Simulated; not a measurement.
# F2GeH4Si: single points with varied inputs

How do the results and run time of F2GeH4Si respond when the settings are drawn wide?

Program: an electronic-structure code, Gaussian basis. Level of theory: the settings change from run to run. These are calculated values, not measurements.

## 1. The relaxed structure

The geometry comes from an earlier relaxation with PBE0-D4 in a triple-zeta def2 set; it is a stationary point, not always the lowest conformer.

SMILES `[F][GeH]([F])[SiH3]`, 8 atoms, charge 0, spin multiplicity 1.

Atoms are counted from 1 here; the program's logs count them from 0.

Bond lengths: F1–Ge2 1.735 Å, Ge2–F3 1.735 Å, Ge2–Si4 2.387 Å, Ge2–H5 1.537 Å, Si4–H6 1.484 Å, Si4–H7 1.484 Å, Si4–H8 1.482 Å. Angles: F1–Ge2–F3 104.0°, F1–Ge2–Si4 108.3°, F1–Ge2–H5 106.1°, F3–Ge2–Si4 108.3°, F3–Ge2–H5 106.1°, Si4–Ge2–H5 122.5°, Ge2–Si4–H6 108.3°, Ge2–Si4–H7 108.3°, Ge2–Si4–H8 108.1°, H6–Si4–H7 110.1°, H6–Si4–H8 110.9°, H7–Si4–H8 110.9°.

## 2. MP2/def2-TZVPP

Options: multiplicity 3.

in.yaml reads:

```yaml
crystal:
  periodic: [false, false, false]
  atoms:
    - {symbol: F, position_ang: [1.562522, -0.930982, 1.455002]}
    - {symbol: Ge, position_ang: [1.140910, -0.039084, 0.027475]}
    - {symbol: F, position_ang: [1.666566, 1.578360, 0.371916]}
    - {symbol: Si, position_ang: [-1.237339, -0.027240, -0.173515]}
    - {symbol: H, position_ang: [2.060870, -0.558789, -1.088354]}
    - {symbol: H, position_ang: [-1.695832, -1.423768, -0.376118]}
    - {symbol: H, position_ang: [-1.602805, 0.805532, -1.345909]}
    - {symbol: H, position_ang: [-1.802792, 0.538970, 1.073703]}
basis:
  gaussian: {orbitals: def2-TZVPP}
magnetization: {spin_polarized: true, initial_magnetization: 2}
hamiltonian: {xc: {name: HF}}
correlation: {method: mp2}
```

Started as:

```bash
dft run in.yaml --threads 4 --pin off --events-out ev --progress --plain --max-ram 10444MiB
```

Log:

```text
Functional definition: HF
  name "HF"
  cite "Fock, Z. Phys. 61, 126 (1930) doi:10.1007/BF01340294"
  parent pbe
  exchange = exact_x
  correlation = 0
1279 factors; integrals over basis functions are off by at most 1.0e-3 eV
mean field evaluation 1: about -69804.3105 eV, gradient 3.0e1 eV
mean field evaluation 2: about -69804.3199 eV, gradient 3.0e1 eV
mean field evaluation 4: about -69808.6965 eV, gradient 3.5e0 eV
mean field evaluation 8: about -69809.3837 eV, gradient 8.6e-1 eV
mean field evaluation 16: about -69809.5650 eV, gradient 3.2e-2 eV
mean field evaluation 32: about -69809.5754 eV, gradient 7.4e-2 eV
mean field evaluation 64: about -69809.4654 eV, gradient 1.6e0 eV
mean field evaluation 96: about -69809.5661 eV, gradient 6.6e-2 eV
mean field evaluation 128: about -69809.5650 eV, gradient 7.0e-3 eV
mean field -69809.60037385 eV, -2565.4554950924 hartree, gradient 2.3e-6 eV, S^2 2.011175; 10 other end points of the search recorded, 0 dependent functions left out
16 core orbitals not correlated: weight in the atoms' cores, before any rotation towards them, 1.000 or more for the frozen orbitals, at most 0.000 for the correlated occupied ones
reference -69809.60037385 eV, -2565.4554950924 hartree; 19, 17 occupied and 173, 175 virtual orbitals, 1279 factors
second order -23.70770938 eV of doubles, -0.00000000 eV of singles
Total energy: -69833.30808323 eV, -2566.3267373424 hartree
```

Run time: 33 s. Hardware: 4 threads of Arm Neoverse V1, shared host; peak memory 0.63 GiB.

⟨S²⟩ 2.011.

## 3. PBE0-DH/ANO-RCC-VTZP

Set apart from the defaults: the search for lower states set to off.

in.yaml: that of step 2 with these lines changed.

```diff
@@ -12,5 +12,5 @@
 basis:
-  gaussian: {orbitals: def2-TZVPP}
-magnetization: {spin_polarized: true, initial_magnetization: 2}
-hamiltonian: {xc: {name: HF}}
-correlation: {method: mp2}
+  gaussian: {orbitals: ANO-RCC-VTZP}
+hamiltonian: {xc: {name: PBE0-DH}}
+scf: {lower_state_search: off}
+output: {forces: true}
```

Same command.

Log, cut to the lines that bear on the results:

```text
Functional definition: PBE0-DH
  name "PBE0-DH"
  cite "Brémond & Adamo, J. Chem. Phys. 135, 024106 (2011) doi:10.1063/1.3604569"
  cite "Perdew, Burke & Ernzerhof, Phys. Rev. Lett. 77, 3865 (1996) doi:10.1103/PhysRevLett.77.3865"
[...]
1177 factors; integrals over basis functions are off by at most 9.8e-4 eV
[...]
mean field -70491.17644445 eV, -2590.5029536982 hartree, gradient 5.3e-6 eV, S^2 0.000000; 0 other end points of the search recorded, 0 dependent functions left out
16 core orbitals not correlated: weight in the atoms' cores, before any rotation towards them, 1.000 or more for the frozen orbitals, at most 0.000 for the correlated occupied ones
reference -70491.17647957 eV, -2590.5029549887 hartree; 18, 18 occupied and 159, 159 virtual orbitals, 1177 factors
second order -36.93122509 eV of doubles, -0.00000000 eV of singles
[...]
Total energy: -70495.79288271 eV, -2590.6726046749 hartree
Relativity: scalar
Atom 0 at     1.562522    -0.930982     1.455002 Å, force    -0.067142     0.177305    -0.276389 eV/Å
Atom 1 at     1.140910    -0.039084     0.027475 Å, force     0.170046     0.017897     0.057573 eV/Å
Atom 2 at     1.666566     1.578360     0.371916 Å, force    -0.087685    -0.317330    -0.063021 eV/Å
Atom 3 at    -1.237339    -0.027240    -0.173515 Å, force     0.008995     0.005768     0.014198 eV/Å
Atom 4 at     2.060870    -0.558789    -1.088354 Å, force    -0.187019     0.120062     0.260534 eV/Å
Atom 5 at    -1.695832    -1.423768    -0.376118 Å, force     0.055157     0.096774     0.014720 eV/Å
Atom 6 at    -1.602805     0.805532    -1.345909 Å, force     0.048674    -0.058710     0.082514 eV/Å
Atom 7 at    -1.802792     0.538970     1.073703 Å, force     0.058974    -0.041765    -0.090128 eV/Å
Dipole moment:    -0.484627    -0.193103    -0.493912 e Å
Checks for a lower state left out: starts, cluster_reference, orbital_swaps, neighbouring_geometries, increment
```

Wall time 19 s (4 threads of Arm Neoverse V1, shared host); peak memory 0.72 GiB.

Largest force 0.342 eV/Å, dipole 3.45 D.

## 4. wB97/cc-pVDZ

in.yaml: that of step 3 with these lines changed.

```diff
@@ -12,5 +12,4 @@
 basis:
-  gaussian: {orbitals: ANO-RCC-VTZP}
-hamiltonian: {xc: {name: PBE0-DH}}
-scf: {lower_state_search: off}
+  gaussian: {orbitals: cc-pVDZ}
+hamiltonian: {xc: {name: wB97}}
 output: {forces: true}
```

Same command.

Log, cut to the lines that bear on the results:

```text
Functional definition: wB97
  name "wB97"
  cite "Chai & Head-Gordon, J. Chem. Phys. 128, 084106 (2008) doi:10.1063/1.2834918"
  cite "Becke, J. Chem. Phys. 107, 8554 (1997) doi:10.1063/1.475007"
[...]
  # The coefficients of nought are those of the uniform gas.
[...]
      + integral(e_c_pw_opposite_spin*poly(b97_u_opposite, 1, cos1, cos2, cos3, cos4))
1117 factors; their error is unknown
322 factors; integrals over basis functions are off by at most 2.0e-5 eV
[...]
mean field -69898.81578468 eV, -2568.7341009679 hartree, gradient 4.0e-5 eV, S^2 0.000000; 0 other end points of the search recorded, 0 dependent functions left out
[...]
reference -69898.81577497 eV, -2568.7341006113 hartree; 34, 34 occupied and 59, 59 virtual orbitals, 1117 factors
Total energy: -69898.81577497 eV, -2568.7341006113 hartree
Atom 0 at     1.562522    -0.930982     1.455002 Å, force     0.140464    -0.363038     0.544037 eV/Å
Atom 1 at     1.140910    -0.039084     0.027475 Å, force    -0.367604    -0.283981    -0.693531 eV/Å
Atom 2 at     1.666566     1.578360     0.371916 Å, force     0.181763     0.633641     0.113679 eV/Å
Atom 3 at    -1.237339    -0.027240    -0.173515 Å, force     0.323266    -0.014967    -0.003487 eV/Å
Atom 4 at     2.060870    -0.558789    -1.088354 Å, force    -0.085976     0.023508     0.046587 eV/Å
Atom 5 at    -1.695832    -1.423768    -0.376118 Å, force    -0.068712    -0.180667    -0.021439 eV/Å
Atom 6 at    -1.602805     0.805532    -1.345909 Å, force    -0.056533     0.112055    -0.148601 eV/Å
Atom 7 at    -1.802792     0.538970     1.073703 Å, force    -0.066668     0.073450     0.162756 eV/Å
Dipole moment:    -0.418596    -0.171829    -0.438298 e Å
```

It took 2.6 s on 4 threads of Arm Neoverse V1, shared host.

Largest force 0.835 eV/Å, dipole 3.03 D.

## 5. CCSD/6-31G

Set apart from the defaults: charge +1, multiplicity 2, density fitting with cc-pVTZ-jkfit, correlated electrons set to outside_noble_gas, high accuracy, the search for lower states set to full.

in.yaml: that of step 4 with these lines changed.

```diff
@@ -12,4 +12,8 @@
 basis:
-  gaussian: {orbitals: cc-pVDZ}
-hamiltonian: {xc: {name: wB97}}
-output: {forces: true}
+  gaussian: {orbitals: 6-31G, fitting: {mean_field: cc-pVTZ-jkfit}}
+total_charge: 1
+magnetization: {spin_polarized: true, initial_magnetization: 1}
+hamiltonian: {xc: {name: HF}}
+correlation: {method: ccsd, electrons: outside_noble_gas}
+accuracy: high
+scf: {lower_state_search: full}
```

Same command.

Log, cut to the lines that bear on the results:

```text
Functional definition: HF
  name "HF"
  cite "Fock, Z. Phys. 61, 126 (1930) doi:10.1007/BF01340294"
  parent pbe
[...]
606 factors; integrals over basis functions are off by at most 2.6e-2 eV
[...]
mean field -69789.49579755 eV, -2564.7166655407 hartree, gradient 1.4e-8 eV, S^2 0.769872; 11 other end points of the search recorded, 0 dependent functions left out
determinant -69789.49579755 eV, -2564.7166655407 hartree, with singles and doubles -69800.11175145 eV, -2565.1067946508 hartree
determinant -69787.83178723 eV, -2564.6555142893 hartree, with singles and doubles -69798.14622844 eV, -2565.0345630125 hartree
determinant -69787.80384773 eV, -2564.6544875317 hartree, with singles and doubles -69798.16587217 eV, -2565.0352849063 hartree
determinant -69787.07347380 eV, -2564.6276467847 hartree, with singles and doubles -69797.35279597 eV, -2565.0054049071 hartree
determinant -69786.15873445 eV, -2564.5940307336 hartree, with singles and doubles -69797.07320548 eV, -2564.9951301460 hartree
21 core orbitals not correlated: weight in the atoms' cores, before any rotation towards them, 0.952 or more for the frozen orbitals, at most 0.047 for the correlated occupied ones
reference -69789.49579755 eV, -2564.7166655407 hartree; 13, 12 occupied and 34, 35 virtual orbitals, 606 factors
second order -9.99156568 eV of doubles, -0.00000000 eV of singles
cycle   1  -10.61605075 eV  change   -9.7e-5 eV  update   3.6e-3
[...]
cycle  24  -10.61848092 eV  change   5.6e-10 eV  update   2.9e-9
Total energy: -69800.11427847 eV, -2565.1068875170 hartree
```

It took 9 s on 4 threads of Arm Neoverse V1, shared host.

⟨S²⟩ 0.770, T1 0.025.

## 6. SVWN5/aug-cc-pVDZ

Set apart from the defaults: unrestricted orbitals, atoms shaken by 0.03 Å, high accuracy.

in.yaml reads:

```yaml
crystal:
  periodic: [false, false, false]
  atoms:
    - {symbol: F, position_ang: [1.576080, -0.952788, 1.449969]}
    - {symbol: Ge, position_ang: [1.087599, -0.023565, 0.005261]}
    - {symbol: F, position_ang: [1.677501, 1.570401, 0.381364]}
    - {symbol: Si, position_ang: [-1.224536, -0.043477, -0.161016]}
    - {symbol: H, position_ang: [2.023424, -0.523473, -1.047164]}
    - {symbol: H, position_ang: [-1.711083, -1.443601, -0.421751]}
    - {symbol: H, position_ang: [-1.613342, 0.851310, -1.366889]}
    - {symbol: H, position_ang: [-1.807923, 0.555417, 1.103570]}
basis:
  gaussian: {orbitals: aug-cc-pVDZ}
magnetization: {spin_polarized: true, initial_magnetization: 0}
hamiltonian: {xc: {name: SVWN5}}
accuracy: high
```

Same command.

Log:

```text
Functional definition: SVWN5
  name "SVWN5"
  cite "Dirac, Proc. Camb. Phil. Soc. 26, 376 (1930) doi:10.1017/S0305004100016108"
  cite "Slater, Phys. Rev. 81, 385 (1951) doi:10.1103/PhysRev.81.385"
  cite "Vosko, Wilk & Nusair, Can. J. Phys. 58, 1200 (1980) doi:10.1139/p80-159"
  exchange = slater_x
  correlation = vwn5_c
2967 factors; integrals over basis functions are off by at most 4.4e-9 eV
mean field evaluation 1: about -69739.9303 eV, gradient 3.3e1 eV
mean field evaluation 2: about -69720.6959 eV, gradient 8.6e1 eV
mean field evaluation 4: about -69743.7891 eV, gradient 3.6e0 eV
mean field evaluation 8: about -69743.8405 eV, gradient 4.6e-1 eV
mean field evaluation 16: about -69743.8414 eV, gradient 2.2e-5 eV
mean field -69743.84143815 eV, -2563.0388987784 hartree, gradient 4.3e-8 eV, S^2 0.000000; 0 other end points of the search recorded, 0 dependent functions left out
reference -69743.84144928 eV, -2563.0388991874 hartree; 34, 34 occupied and 111, 111 virtual orbitals, 2967 factors
Total energy: -69743.84144928 eV, -2563.0388991874 hartree
```

Wall time 5.5 s (4 threads of Arm Neoverse V1, shared host); peak memory 0.61 GiB.

⟨S²⟩ 0.000.

(Continued in part 2 of 2.)
